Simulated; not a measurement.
# SiGeF (quartet): correlated methods under varied settings

What do other methods and options give for SiGeF (quartet) at this geometry, and how long do they take?

Computed with an electronic-structure code, Gaussian basis. Level: the settings change from run to run.

39 further runs of the same task are left out: 10 for a known fault of the program, 14 that didn't finish, 15 set aside as unsound or not needed.

## Step 1: The system

The geometry is a PBE0/def2-TZVP stationary point (not a proven minimum). No spin-orbit coupling is included. The filled d shell of Ge may be among the frozen orbitals whatever the setting's name suggests; the logs give the count.

3 atoms, charge 0, spin multiplicity 4.

Atoms are counted from 1 here; the program's logs count them from 0.

Bond lengths: F1–Ge2 1.759 Å, Ge2–Si3 2.416 Å. Angles: F1–Ge2–Si3 106.7°.

## Step 2: CCSD(T) on UHF/6-31G

The input, in.yaml:

```yaml
crystal:
  periodic: [false, false, false]
  atoms:
    - {symbol: F, position_ang: [0.000000, -1.068183, 1.360686]}
    - {symbol: Ge, position_ang: [0.000000, 0.397053, 0.388067]}
    - {symbol: Si, position_ang: [0.000000, -0.304362, -1.924126]}
basis:
  gaussian: {orbitals: 6-31G}
magnetization: {spin_polarized: true, initial_magnetization: 3}
correlation: {method: ccsd_t, electrons: outside_noble_gas}
output: {forces: true}
```

Started as:

```console
$ dft run in.yaml --threads 1 --pin off --events-out ev --progress --plain --max-ram 2393MiB
```

What it wrote, cut to the lines that bear on the results:

```text
Functional definition: HF
  name "HF"
  cite "Fock, Z. Phys. 61, 126 (1930) doi:10.1007/BF01340294"
  parent pbe
[...]
471 factors; integrals over basis functions are off by at most 3.5e-4 eV
[...]
mean field -67030.07467604 eV, -2463.3098097278 hartree, gradient 1.5e-6 eV, S^2 3.770591; 9 other end points of the search recorded, 0 dependent functions left out
determinant -67030.07467604 eV, -2463.3098097278 hartree, with singles and doubles -67035.71125212 eV, -2463.5169500784 hartree
determinant -67028.72454052 eV, -2463.2601931629 hartree, with singles and doubles -67034.00060574 eV, -2463.4540849836 hartree
determinant -67027.76430537 eV, -2463.2249051720 hartree, with singles and doubles -67033.29296132 eV, -2463.4280795307 hartree
determinant -67027.25852691 eV, -2463.2063181564 hartree, with singles and doubles -67032.63756415 eV, -2463.4039941289 hartree
determinant -67027.12120232 eV, -2463.2012715709 hartree, with singles and doubles -67033.11919274 eV, -2463.4216936531 hartree
20 core orbitals not correlated: weight in the atoms' cores, before any rotation towards them, 0.927 or more for the frozen orbitals, at most 0.073 for the correlated occupied ones
reference -67030.07467604 eV, -2463.3098097278 hartree; 9, 6 occupied and 22, 25 virtual orbitals, 471 factors
second order -5.18649980 eV of doubles, -0.00000000 eV of singles
cycle   1  -5.63899870 eV  change   -2.4e-3 eV  update   3.9e-3
[...]
cycle  12  -5.64143470 eV  change   -1.6e-7 eV  update   2.4e-7
perturbative correction -0.14293436 eV, -0.0052527410 hartree
[...]
Total energy: -67035.85904510 eV, -2463.5223813701 hartree
Atom 0 at     0.000000    -1.068183     1.360686 Å, force     0.000000    -0.936023     0.605543 eV/Å
Atom 1 at     0.000000     0.397053     0.388067 Å, force    -0.000000     1.203139     0.242019 eV/Å
Atom 2 at     0.000000    -0.304362    -1.924126 Å, force    -0.000000    -0.267116    -0.847562 eV/Å
Dipole moment:    -0.000000     0.438707    -0.139557 e Å
```

Wall time 7.5 s (1 thread of Arm Neoverse V2, shared host).

From the report: ⟨S²⟩ of the determinant 3.771 (pure quartet: 3.75); correlation -5.7844 eV; T1 0.031; largest double amplitude 0.12.

## Step 3: CASCI(11,7)/STO-3G

The input, in.yaml:

```yaml
crystal:
  periodic: [false, false, false]
  atoms:
    - {symbol: F, position_ang: [0.000000, -1.068183, 1.360686]}
    - {symbol: Ge, position_ang: [0.000000, 0.397053, 0.388067]}
    - {symbol: Si, position_ang: [0.000000, -0.304362, -1.924126]}
basis:
  gaussian: {orbitals: STO-3G}
magnetization: {spin_polarized: false, initial_magnetization: 3}
correlation: {active_space: {window: {electrons: 11, orbitals: 7}, fixed_orbitals: true, states: [{multiplicity: 4, weights: [0.5, 1, 1]}], root: 1}}
```

Launched as before.

What it wrote:

```text
Functional definition: HF
  name "HF"
  cite "Fock, Z. Phys. 61, 126 (1930) doi:10.1007/BF01340294"
  parent pbe
  exchange = exact_x
  correlation = 0
471 factors; integrals over basis functions are off by at most 5.0e-8 eV
mean field evaluation 1: about -66264.6715 eV, gradient 1.5e1 eV
mean field evaluation 2: about -66264.7221 eV, gradient 1.5e1 eV
mean field evaluation 4: about -66266.4799 eV, gradient 2.2e0 eV
mean field evaluation 8: about -66266.6057 eV, gradient 3.6e-1 eV
mean field evaluation 16: about -66266.6305 eV, gradient 2.2e-6 eV
mean field evaluation 32: about -66266.2865 eV, gradient 1.4e0 eV
mean field -66266.63051003 eV, -2435.2537541081 hartree, gradient 2.2e-6 eV, S^2 3.750000; 8 other end points of the search recorded, 0 dependent functions left out
reference -66266.63051003 eV, -2435.2537541081 hartree; 29, 26 occupied and 3, 6 virtual orbitals, 471 factors
state -66266.65804780 eV, -2435.2547661026 hartree
state -66262.47247730 eV, -2435.1009492238 hartree
state -66261.50727883 eV, -2435.0654788342 hartree
Total energy: -66262.47247730 eV, -2435.1009492238 hartree
```

Run time: 0.9 s. Hardware: 1 thread of Arm Neoverse V2, shared host.

From the report: 20 determinants; active occupations (of the averaged states) 2.00, 2.00, 2.00, 1.40, 1.40, 1.20, 1.00.

## Step 4: CCSD(T) on UHF/cc-pVDZ

The input, in.yaml:

```yaml
crystal:
  periodic: [false, false, false]
  atoms:
    - {symbol: F, position_ang: [0.000000, -1.068183, 1.360686]}
    - {symbol: Ge, position_ang: [0.000000, 0.397053, 0.388067]}
    - {symbol: Si, position_ang: [0.000000, -0.304362, -1.924126]}
basis:
  gaussian: {orbitals: cc-pVDZ}
magnetization: {spin_polarized: true, initial_magnetization: 3}
correlation: {method: ccsd_t, electrons: valence}
accuracy: high
scf: {omitted_lower_state_checks: [cluster_reference]}
```

Launched as before.

What it wrote, cut to the lines that bear on the results:

```text
Functional definition: HF
  name "HF"
  cite "Fock, Z. Phys. 61, 126 (1930) doi:10.1007/BF01340294"
  parent pbe
[...]
1171 factors; integrals over basis functions are off by at most 4.4e-9 eV
[...]
mean field -67039.76986635 eV, -2463.6661014004 hartree, gradient 2.8e-8 eV, S^2 3.769929; 4 other end points of the search recorded, 0 dependent functions left out
15 core orbitals not correlated: weight in the atoms' cores, before any rotation towards them, 1.000 or more for the frozen orbitals, at most 0.000 for the correlated occupied ones
reference -67039.76986635 eV, -2463.6661014004 hartree; 14, 11 occupied and 30, 33 virtual orbitals, 1171 factors
second order -9.04188045 eV of doubles, -0.00000000 eV of singles
cycle   1  -9.33044324 eV  change   -2.9e-1 eV  update   1.1e-1
[...]
cycle  27  -9.75844636 eV  change  -5.3e-11 eV  update   1.7e-9
perturbative correction -0.31222789 eV, -0.0114741634 hartree
Total energy: -67049.84054061 eV, -2464.0361918530 hartree
Checks for a lower state left out: cluster_reference
```

It took 9.5 s on 1 thread of Arm Neoverse V2, shared host.

From the report: ⟨S²⟩ of the determinant 3.770 (pure quartet: 3.75); correlation -10.0707 eV; T1 0.018; largest double amplitude 0.10.

## Step 5: CISDTQ/STO-3G

The input, in.yaml:

```yaml
crystal:
  periodic: [false, false, false]
  atoms:
    - {symbol: F, position_ang: [0.000000, -1.068183, 1.360686]}
    - {symbol: Ge, position_ang: [0.000000, 0.397053, 0.388067]}
    - {symbol: Si, position_ang: [0.000000, -0.304362, -1.924126]}
basis:
  gaussian: {orbitals: STO-3G}
magnetization: {spin_polarized: false, initial_magnetization: 3}
correlation: {active_space: {ras: {orbitals: [6, 3, 3], electrons: 15, max_holes: 4, max_particles: 4}, fixed_orbitals: true}}
```

Same command.

What it wrote:

```text
Functional definition: HF
  name "HF"
  cite "Fock, Z. Phys. 61, 126 (1930) doi:10.1007/BF01340294"
  parent pbe
  exchange = exact_x
  correlation = 0
344 factors; integrals over basis functions are off by at most 2.7e-5 eV
mean field evaluation 1: about -66264.6732 eV, gradient 1.5e1 eV
mean field evaluation 2: about -66264.7209 eV, gradient 1.5e1 eV
mean field evaluation 4: about -66266.4797 eV, gradient 2.2e0 eV
mean field evaluation 8: about -66266.6054 eV, gradient 3.6e-1 eV
mean field evaluation 16: about -66266.6304 eV, gradient 2.7e-6 eV
mean field evaluation 32: about -66266.2862 eV, gradient 1.4e0 eV
mean field -66266.63042339 eV, -2435.2537509241 hartree, gradient 2.6e-6 eV, S^2 3.750000; 8 other end points of the search recorded, 0 dependent functions left out
reference -66266.63042339 eV, -2435.2537509241 hartree; 29, 26 occupied and 3, 6 virtual orbitals, 344 factors
state -66268.63556798 eV, -2435.3274386288 hartree
Total energy: -66268.63556798 eV, -2435.3274386288 hartree
```

Wall time 2.1 s (1 thread of Arm Neoverse V2, shared host).

From the report: 46,629 determinants.

## Step 6: NEVPT2(3,4)/cc-pVDZ

The input, in.yaml:

```yaml
crystal:
  periodic: [false, false, false]
  atoms:
    - {symbol: F, position_ang: [0.000000, -1.068183, 1.360686]}
    - {symbol: Ge, position_ang: [0.000000, 0.397053, 0.388067]}
    - {symbol: Si, position_ang: [0.000000, -0.304362, -1.924126]}
basis:
  gaussian: {orbitals: cc-pVDZ}
magnetization: {spin_polarized: false, initial_magnetization: 3}
correlation: {method: sc_nevpt2, electrons: outside_noble_gas, active_space: {window: {electrons: 3, orbitals: 4}, states: [{multiplicity: 4, weights: [1, 0.5]}], root: 0}}
accuracy: high
output: {forces: true}
```

Same command.

What it wrote, cut to the lines that bear on the results:

```text
Functional definition: HF
  name "HF"
  cite "Fock, Z. Phys. 61, 126 (1930) doi:10.1007/BF01340294"
  parent pbe
[...]
1171 factors; integrals over basis functions are off by at most 4.4e-9 eV
[...]
mean field -67039.66145403 eV, -2463.6621173210 hartree, gradient 3.2e-8 eV, S^2 3.750000; 2 other end points of the search recorded, 0 dependent functions left out
reference -67039.66145403 eV, -2463.6621173210 hartree; 29, 26 occupied and 30, 33 virtual orbitals, 1171 factors
state -67039.57786506 eV, -2463.6590454828 hartree
state -67037.96393347 eV, -2463.5997345908 hartree
state -67039.57786506 eV, -2463.6590454828 hartree; corrected -67048.52600795 eV, -2463.9878836689 hartree
state -67037.96393347 eV, -2463.5997345908 hartree; corrected -67046.66901229 eV, -2463.9196403370 hartree
[...]
Total energy: -67048.52600795 eV, -2463.9878836689 hartree
Atom 0 at     0.000000    -1.068183     1.360686 Å, force     0.000000    -0.282293     0.196526 eV/Å
Atom 1 at     0.000000     0.397053     0.388067 Å, force    -0.000000     0.358121     0.072535 eV/Å
Atom 2 at     0.000000    -0.304362    -1.924126 Å, force    -0.000000    -0.075828    -0.269060 eV/Å
Dipole moment:     0.000000     0.357924    -0.009040 e Å
```

Wall time 10 s (1 thread of Arm Neoverse V2, shared host).

From the report: 2 determinants; active occupations (of the averaged states) 1.00, 1.00, 0.67, 0.33.

## Step 7: HF/def2-SVP

The input, in.yaml:

```yaml
crystal:
  periodic: [false, false, false]
  atoms:
    - {symbol: F, position_ang: [0.000000, -1.068183, 1.360686]}
    - {symbol: Ge, position_ang: [0.000000, 0.397053, 0.388067]}
    - {symbol: Si, position_ang: [0.000000, -0.304362, -1.924126]}
basis:
  gaussian: {orbitals: def2-SVP, fitting: {mean_field: def2-universal-jkfit}}
magnetization: {spin_polarized: false, initial_magnetization: 3}
hamiltonian: {xc: hf, pseudopotentials: {relativity: none}}
output: {orbitals: {seedname: orbitals}}
```

Launched as before.

What it wrote:

```text
Functional definition: HF
  name "HF"
  cite "Fock, Z. Phys. 61, 126 (1930) doi:10.1007/BF01340294"
  parent pbe
  exchange = exact_x
  correlation = 0
471 factors; integrals over basis functions are off by at most 8.7e-2 eV
mean field evaluation 1: about -67026.5274 eV, gradient 2.7e1 eV
mean field evaluation 2: about -67027.4420 eV, gradient 2.3e1 eV
mean field evaluation 4: about -67028.3607 eV, gradient 5.2e-1 eV
mean field evaluation 8: about -67028.3759 eV, gradient 1.2e-5 eV
mean field evaluation 16: about -67028.3067 eV, gradient 5.2e-1 eV
mean field evaluation 32: about -67028.3313 eV, gradient 4.9e-1 eV
mean field -67028.37586456 eV, -2463.2473795576 hartree, gradient 1.2e-5 eV, S^2 3.750000; 1 other end points of the search recorded, 0 dependent functions left out
reference -67028.37586456 eV, -2463.2473795576 hartree; 29, 26 occupied and 35, 38 virtual orbitals, 471 factors
Total energy: -67028.37586456 eV, -2463.2473795576 hartree
```

It took 1.6 s on 1 thread of Arm Neoverse V2, shared host.

## Step 8: CCSD on ROHF/cc-pVDZ

The input, in.yaml:

```yaml
crystal:
  periodic: [false, false, false]
  atoms:
    - {symbol: F, position_ang: [0.000000, -1.068183, 1.360686]}
    - {symbol: Ge, position_ang: [0.000000, 0.397053, 0.388067]}
    - {symbol: Si, position_ang: [0.000000, -0.304362, -1.924126]}
basis:
  gaussian: {orbitals: cc-pVDZ}
magnetization: {spin_polarized: false, initial_magnetization: 3}
correlation: {method: ccsd, electrons: valence, diis_vectors: 12}
```

Same command.

What it wrote, cut to the lines that bear on the results:

```text
Functional definition: HF
  name "HF"
  cite "Fock, Z. Phys. 61, 126 (1930) doi:10.1007/BF01340294"
  parent pbe
[...]
645 factors; integrals over basis functions are off by at most 6.8e-4 eV
[...]
mean field -67039.66118261 eV, -2463.6621073464 hartree, gradient 1.5e-6 eV, S^2 3.750000; 4 other end points of the search recorded, 0 dependent functions left out
determinant -67039.66118261 eV, -2463.6621073464 hartree, with singles and doubles -67049.52131563 eV, -2464.0244605517 hartree
determinant -67038.20103225 eV, -2463.6084478106 hartree, with singles and doubles -67047.84123072 eV, -2463.9627185697 hartree
determinant -67036.63357867 eV, -2463.5508449538 hartree, with singles and doubles -67046.86340552 eV, -2463.9267841566 hartree
15 core orbitals not correlated: weight in the atoms' cores, before any rotation towards them, 1.000 or more for the frozen orbitals, at most 0.000 for the correlated occupied ones
reference -67039.66118261 eV, -2463.6621073464 hartree; 14, 11 occupied and 30, 33 virtual orbitals, 645 factors
second order -9.13509582 eV of doubles, -0.05319186 eV of singles
cycle   1  -9.86108098 eV  change   -9.5e-4 eV  update   3.1e-3
[...]
cycle   9  -9.86228851 eV  change    6.7e-6 eV  update   5.0e-6
Total energy: -67049.52347112 eV, -2464.0245397645 hartree
```

It took 9.5 s on 1 thread of Arm Neoverse V2, shared host.

From the report: correlation -9.8623 eV; T1 0.020; largest double amplitude 0.10.

## Step 9: HF/6-31G*

The input, in.yaml:

```yaml
crystal:
  periodic: [false, false, false]
  atoms:
    - {symbol: F, position_ang: [0.000000, -1.068183, 1.360686]}
    - {symbol: Ge, position_ang: [0.000000, 0.397053, 0.388067]}
    - {symbol: Si, position_ang: [0.000000, -0.304362, -1.924126]}
basis:
  gaussian: {orbitals: "6-31G*"}
magnetization: {spin_polarized: true, initial_magnetization: 3}
hamiltonian: {xc: hf}
output: {forces: true, orbitals: {seedname: orbitals}}
```

Launched as before.

What it wrote, cut to the lines that bear on the results:

```text
Functional definition: HF
  name "HF"
  cite "Fock, Z. Phys. 61, 126 (1930) doi:10.1007/BF01340294"
  parent pbe
[...]
600 factors; integrals over basis functions are off by at most 8.2e-4 eV
[...]
mean field -67032.24820321 eV, -2463.3896853784 hartree, gradient 5.4e-5 eV, S^2 3.769547; 0 other end points of the search recorded, 0 dependent functions left out
[...]
reference -67032.24820321 eV, -2463.3896853784 hartree; 29, 26 occupied and 40, 43 virtual orbitals, 600 factors
Total energy: -67032.24820321 eV, -2463.3896853784 hartree
Atom 0 at     0.000000    -1.068183     1.360686 Å, force     0.000000     0.597976    -0.465611 eV/Å
Atom 1 at     0.000000     0.397053     0.388067 Å, force    -0.000000    -0.434378     0.861444 eV/Å
Atom 2 at     0.000000    -0.304362    -1.924126 Å, force     0.000000    -0.163599    -0.395833 eV/Å
Dipole moment:    -0.000000     0.419102    -0.029685 e Å
```

It took 3 s on 1 thread of Arm Neoverse V2, shared host.

From the report: ⟨S²⟩ of the determinant 3.770 (pure quartet: 3.75).

## Step 10: CCSD(T) on ROHF/cc-pVDZ

The input, in.yaml:

```yaml
crystal:
  periodic: [false, false, false]
  atoms:
    - {symbol: F, position_ang: [0.000000, -1.068183, 1.360686]}
    - {symbol: Ge, position_ang: [0.000000, 0.397053, 0.388067]}
    - {symbol: Si, position_ang: [0.000000, -0.304362, -1.924126]}
basis:
  gaussian: {orbitals: cc-pVDZ, point_charges: [{charge: -0.50, position_ang: [4.008, -0.936, -0.831]}]}
magnetization: {spin_polarized: false, initial_magnetization: 3}
correlation: {method: ccsd_t, electrons: outside_noble_gas}
```

Same command.

What it wrote, cut to the lines that bear on the results:

```text
Functional definition: HF
  name "HF"
  cite "Fock, Z. Phys. 61, 126 (1930) doi:10.1007/BF01340294"
  parent pbe
[...]
645 factors; integrals over basis functions are off by at most 7.3e-4 eV
[...]
mean field -67039.73898351 eV, -2463.6649664767 hartree, gradient 1.9e-6 eV, S^2 3.750000; 4 other end points of the search recorded, 0 dependent functions left out
[...]
determinant -67039.73898351 eV, -2463.6649664767 hartree, with singles and doubles -67049.14313771 eV, -2464.0105627692 hartree
determinant -67038.23542431 eV, -2463.6097116953 hartree, with singles and doubles -67047.40196523 eV, -2463.9465758609 hartree
determinant -67036.76970825 eV, -2463.5558476238 hartree, with singles and doubles -67046.53605279 eV, -2463.9147541657 hartree
20 core orbitals not correlated: weight in the atoms' cores, before any rotation towards them, 0.958 or more for the frozen orbitals, at most 0.041 for the correlated occupied ones
reference -67039.73898351 eV, -2463.6649664767 hartree; 9, 6 occupied and 30, 33 virtual orbitals, 645 factors
second order -8.67410128 eV of doubles, -0.04999205 eV of singles
cycle   1  -9.40508163 eV  change   -9.3e-4 eV  update   3.1e-3
[...]
cycle   9  -9.40629570 eV  change    5.8e-6 eV  update   8.1e-6
perturbative correction -0.28657579 eV, -0.0105314662 hartree
Total energy: -67049.43185500 eV, -2464.0211729340 hartree
```

Wall time 7.5 s (1 thread of Arm Neoverse V2, shared host).

From the report: correlation -9.6929 eV; T1 0.025; largest double amplitude 0.09.

## Step 11: The runs in one table

```tsv
level	correlated	functions	energy (eV)	time
CCSD(T) on UHF/6-31G	outside noble gas	51	-67035.8590	7.5 s
CASCI(11,7)/STO-3G (excited root 1 of an average)		32	-66262.4725	0.9 s
CCSD(T) on UHF/cc-pVDZ	valence	59	-67049.8405	9.5 s
CISDTQ/STO-3G	outside noble gas	32	-66268.6356	2.1 s
NEVPT2(3,4)/cc-pVDZ (lowest root of an average)	outside noble gas	59	-67048.5260	10 s
HF/def2-SVP		64	-67028.3759	1.6 s
CCSD on ROHF/cc-pVDZ	valence	59	-67049.5235	9.5 s
HF/6-31G*		69	-67032.2482	3 s
CCSD(T) on ROHF/cc-pVDZ (beside a point charge)	outside noble gas	59	-67049.4319	7.5 s
```

## Step 12: Outcome

| quantity | value |
| --- | --- |
| runs | 9 |
| quickest | CASCI(11,7)/STO-3G (excited root 1 of an average), 0.9 s |
| slowest | NEVPT2(3,4)/cc-pVDZ (lowest root of an average), 10 s |

What this shows: Total energies in different bases, with other cores or another treatment of relativity can't be set against each other. NEVPT2(3,4)/cc-pVDZ (lowest root of an average) took 11 times as long as CASCI(11,7)/STO-3G (excited root 1 of an average); the jobs differ in more than the method.
